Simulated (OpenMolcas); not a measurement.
# Zr³⁺ among point charges: CASSCF levels and susceptibility

Aim: the splitting of the states of Zr³⁺ in the field of 5 point charges, its lowest levels with spin-orbit coupling and its magnetic susceptibility.

Program: OpenMolcas 26.06. Level of theory: state-averaged CASSCF, spin-orbit coupling by RASSI with atomic mean-field integrals. These are calculated values, not measurements, unless marked.

1 further run of the same task is left out (it didn't finish).

### 1 The system

- Species: Zr³⁺ (zirconium, Z = 40, 37 electrons)
- Basis: ANO-RCC-VDZP [6s5p3d1f], 43 functions
- Scalar Hamiltonian: DKH2, point nucleus
- Inactive shells: 1s 2s 2p 3s 3p 3d 4s 4p
- Active space: 1 electron in 5 orbitals (4d)
- Some configurations of this space: 4d
- Orbitals: optimised for each spin and parity, averaged over all roots

Outer shells as boxes (Hund's rule):

4d
```
4d [↑ ][  ][  ][  ][  ]
```

The ion sits among 5 point charges of -1.5 e arranged as a trigonal bipyramid (D3h), 1.99 Å from the ion, with the axial distance 1.851 Å. The active orbitals were held to one l.

The work runs as a chain of OpenMolcas steps in one folder; each step below is one input file. Labels, J, g values, rates, χT and fits are worked out afterwards by a script from the matrices that RASSI stores.

### 2 GATEWAY and SEWARD: basis and integrals

File a.inp:

```
&GATEWAY
Coord
1

Zr 0.0 0.0 0.0
Basis=ANO-RCC-VDZP
Group=NoSym
NoMove
AngMom=0.0 0.0 0.0
AMFI
XField
5 Angstrom 0
1.990000 0.000000 0.000000 -1.500000
-0.995000 1.723391 0.000000 -1.500000
-0.995000 -1.723391 0.000000 -1.500000
0.000000 0.000000 1.850700 -1.500000
0.000000 0.000000 -1.850700 -1.500000
&SEWARD
```

Command:

```
> OMP_NUM_THREADS=1 MOLCAS_MEM=1689 MOLCAS_PROJECT=a pymolcas a.inp > a.log
```

The log of the run:

```text
Basis set label: ZR.ANO-RCC...6S5P3D1F.

      Electronic valence basis set:
      ------------------
      Associated Effective Charge  40.000000 au
      Associated Actual Charge     40.000000 au
      Nuclear Model: Point charge

      Shell  nPrim  nBasis  Cartesian Spherical Contaminant
         s      21       6        X
         p      18       5        X
         d      13       3                 X
         f       6       1                 X
                  Relativistic Douglas-Kroll-Hess integrals:
                    - DKH order of Hamiltonian: 2
                    - DKH order of Properties : 0
                  Atomic mean-field integrals
```

### 3 CASSCF: doublets, 5 roots

File a.inp:

```
&RASSCF
FileOrb=start.orb
Symmetry=1
Spin=2
nActEl=1 0 0
Inactive=18
Ras2=5
CIRoot=5 5 1
SDav=5
CIMx=300
Iter=120 100
PrWF=0.3
OrbListing=Nothing
MaxOrb=0
SupSym
1
15 10 11 12 13 14 19 20 21 22 23 32 33 34 35 36
>>> COPY $Project.JobIph JOB001
```

start.orb holds the contracted functions of the basis, ordered by shell, or the orbitals of the step before.

The log of the run:

```text
Wave function specifications:
      -----------------------------

      Number of closed shell electrons          36
      Number of electrons in active shells       1
      Max number of holes in RAS1 space          0
      Max nr of electrons in RAS3 space          0
      Number of inactive orbitals               18
      Number of active orbitals                  5
      Number of secondary orbitals              20
      Spin quantum number                      0.5
      State symmetry                             1
Orbital specifications:
      -----------------------

      Symmetry species                           1
                                                 a
      Frozen orbitals                            0
      Inactive orbitals                         18
      Active orbitals                            5
      RAS1 orbitals                              0
      RAS2 orbitals                              5
      RAS3 orbitals                              0
      Secondary orbitals                        20
      Deleted orbitals                           0
      Number of basis functions                 43
      Number of CSFs                             5
      Number of root(s) required                 5
      Iter CI   SX   CI       RASSCF       Energy    max ROT     max BLB   max BLB  Level Ln srch  Step   QN
          iter iter root      energy       change     param      element    value   shift minimum  type update
 Nr of preliminary CI iterations:   1
      Total energies have been shifted. Add                -3000.00 au
        1   1    6    0  -600.48995799    0.00E+00   2.24E-01*  18  31 1 -1.55E-01*  0.06   0.00    SX    NO
        2   1    6    0  -600.52229800   -3.23E-02*  3.16E-02   17  30 1  3.19E-02*  0.10   0.00    SX    NO
        3   1    5    0  -600.52341120   -1.11E-03*  7.16E-03   18  31 1 -6.15E-03*  0.09   0.00    SX    NO
        4   1    5    0  -600.52346276   -5.16E-05*  1.48E-03   17  30 1  1.76E-03*  0.09   0.00    SX    NO
        5   1    5    0  -600.52346549   -2.73E-06*  3.09E-04   18  31 1 -3.61E-04*  0.09   0.82    QN   YES
        6   1    4    0  -600.52346565   -1.57E-07*  2.39E-05   18  28 1  3.70E-05   0.09   1.03    QN   YES
        7   1    3    0  -600.52346565   -9.20E-10   2.30E-06   18  28 1  5.62E-06   0.09   1.17    QN   YES
      Convergence after  7 iterations
        8   1    3    0  -600.52346565   -2.73E-11   2.30E-06   18  31 1 -2.61E-07   0.09   1.17    QN   YES
      Natural orbitals and occupation numbers for root  1
      sym 1:   0.000000   0.000000  -0.000000   1.000000  -0.000000
      Natural orbitals and occupation numbers for root  2
      sym 1:   0.000000   1.000000   0.000000   0.000000  -0.000000
      Natural orbitals and occupation numbers for root  3
      sym 1:   1.000000   0.000000   0.000000  -0.000000   0.000000
::    RASSCF root number  1 Total energy:  -3600.54922498
::    RASSCF root number  2 Total energy:  -3600.54922498
::    RASSCF root number  3 Total energy:  -3600.53957073
::    RASSCF root number  4 Total energy:  -3600.53957070
::    RASSCF root number  5 Total energy:  -3600.43973685
```

### 4 RASSI: spin-orbit coupling between the states

File a.inp:

```
&RASSI
NrOfJobIphs=1 5
1 2 3 4 5
IphNames
JOB001
EJob
SpinOrbit
DIPRint=1.0
SOCoupling=1000.0
Subsets=2
Property=9
'ANGMOM' 1 'ANGMOM' 2 'ANGMOM' 3 'MLTPL  1' 1 'MLTPL  1' 2 'MLTPL  1' 3
'AMFI' 1 'AMFI' 2 'AMFI' 3
SOProperty=3
'ANGMOM' 1 'ANGMOM' 2 'ANGMOM' 3
```

Command:

```
> OMP_NUM_THREADS=1 MOLCAS_MEM=1689 MOLCAS_PROJECT=a pymolcas a.inp > a.log
```

The log of the run:

```text
SPIN-FREE ENERGIES:
  (Shifted by EMIN (a.u.) =      -3600.5492249807)

 SF State       Relative EMIN(au)   Rel lowest level(eV)    D:o, cm**(-1)      L_eff

     1             0.0000000000        0.0000000000              0.0000         2.0
     2             0.0000000000        0.0000000000              0.0000         2.0
     3             0.0096542485        0.2627054853           2118.8626         2.0
     4             0.0096542842        0.2627064553           2118.8705         2.0
     5             0.1094881329        2.9793238729          24029.8676         2.0
     Dipole printing threshold changed to   1.00000000E+00

++ Dipole transition strengths (spin-free states):
   -----------------------------------------------
     for osc. strength at least  1.00000000E+00

  ( Max oscillator strength is only    1.9404227801102970E-049 )
--
Eigenvalues of complex Hamiltonian:
   -----------------------------------
  (Shifted by EMIN (a.u.) =      -3600.5492249807)

 SO State       Relative EMIN(au)   Rel lowest level(eV)    D:o, cm**(-1)     J-value

     1            -0.0009608545        0.0000000000              0.0000         1.8
     2            -0.0009608545        0.0000000000              0.0000         1.8
     3             0.0003890772        0.0367335116            296.2758         1.6
     4             0.0003890772        0.0367335116            296.2758         1.6
     5             0.0081172690        0.2470283257           1992.4178         1.5
     6             0.0081172690        0.2470283257           1992.4178         1.5
     7             0.0117006825        0.3445379732           2778.8862         1.2
     8             0.0117006825        0.3445379732           2778.8862         1.2
     9             0.1095504913        3.0071669161          24254.4369         2.1
    10             0.1095504913        3.0071669161          24254.4369         2.1
Weights of the five most important spin-orbit-free states for each spin-orbit state.

 SO State  Total energy (au)           Spin-free states, spin, and weights
 -------------------------------------------------------------------------------------------------------
    1        -0.000961       2 0.5  0.4997    1 0.5  0.4997    5 0.5  0.0006    4 0.5  0.0000    3 0.5  0.0000
    2        -0.000961       2 0.5  0.4997    1 0.5  0.4997    5 0.5  0.0006    4 0.5  0.0000    3 0.5  0.0000
    3         0.000389       1 0.5  0.4670    2 0.5  0.4670    3 0.5  0.0330    4 0.5  0.0330    5 0.5  0.0000
    4         0.000389       1 0.5  0.4670    2 0.5  0.4670    3 0.5  0.0330    4 0.5  0.0330    5 0.5  0.0000
    5         0.008117       3 0.5  0.4670    4 0.5  0.4670    2 0.5  0.0330    1 0.5  0.0330    5 0.5  0.0000
    6         0.008117       3 0.5  0.4670    4 0.5  0.4670    2 0.5  0.0330    1 0.5  0.0330    5 0.5  0.0000
    7         0.011701       4 0.5  0.5000    3 0.5  0.5000    2 0.5  0.0000    1 0.5  0.0000    5 0.5  0.0000
    8         0.011701       4 0.5  0.5000    3 0.5  0.5000    2 0.5  0.0000    1 0.5  0.0000    5 0.5  0.0000
    9         0.109550       5 0.5  0.9994    1 0.5  0.0003    2 0.5  0.0003    3 0.5  0.0000    4 0.5  0.0000
   10         0.109550       5 0.5  0.9994    1 0.5  0.0003    2 0.5  0.0003    3 0.5  0.0000    4 0.5  0.0000
 -------------------------------------------------------------------------------------------------------
```

Time for these steps: 1.3 s (1 thread, shared host).

Spin-free states, with their symmetry labels:

```
state  degeneracy  E (cm-1)  free-ion L (%)
   2E           2         0         D (100)
   2E           2      2119         D (100)
  2A1           1     24030         D (100)
```

With spin-orbit coupling:

```csv
E (cm-1),Degeneracy,Label,2S+1,g
0.0,2,E1/2,2,0.00 0.11 0.11
296.3,2,E3/2,2,0.00 0.00 3.87
1992,2,E3/2,2,0.00 0.00 2.13
2779,2,E1/2,2,0.00 0.00 6.00
24254,2,E1/2,2,2.00 2.12 2.12
```

Labels of spin-orbit levels are those of the rotation subgroup (D3 for D3h). Principal g values are given for doublets only; a zero marks a field direction without first-order Zeeman splitting.

Powder χT (cm³ K/mol): 0.00 at 2 K, 0.00 at 5 K, 0.01 at 10 K, 0.02 at 20 K, 0.04 at 50 K, 0.09 at 100 K, 0.14 at 150 K, 0.19 at 200 K, 0.23 at 250 K, 0.26 at 300 K.

### 5 What came out

| quantity | value |
| --- | --- |
| method | CASSCF |
| spin-free ground state | 2E, 2-fold in its orbital part |
| first state of the same spin within the active space | 2E at 2120 cm⁻¹ |
| lowest level | 2-fold E1/2, g = 0.00, 0.11, 0.11 |
| next level | 296.3 cm⁻¹ |
| χT at 300 K | 0.26 cm³ K/mol |
| effective moment at 300 K | 1.46 μB |

**Reading.** The spin-free ground state (2E) comes to 100 % from free-ion D terms and keeps the highest spin of the shell. χT at 300 K is 0.26, against 0.38 cm³ K/mol for the spin alone, so orbital moment lowers it. The field of point charges can differ much from that of real complexes. This is an electrostatic model: the charges have no orbitals.

Run time: the OpenMolcas run behind this took 1.3 s of wall time on one thread (processor not recorded).
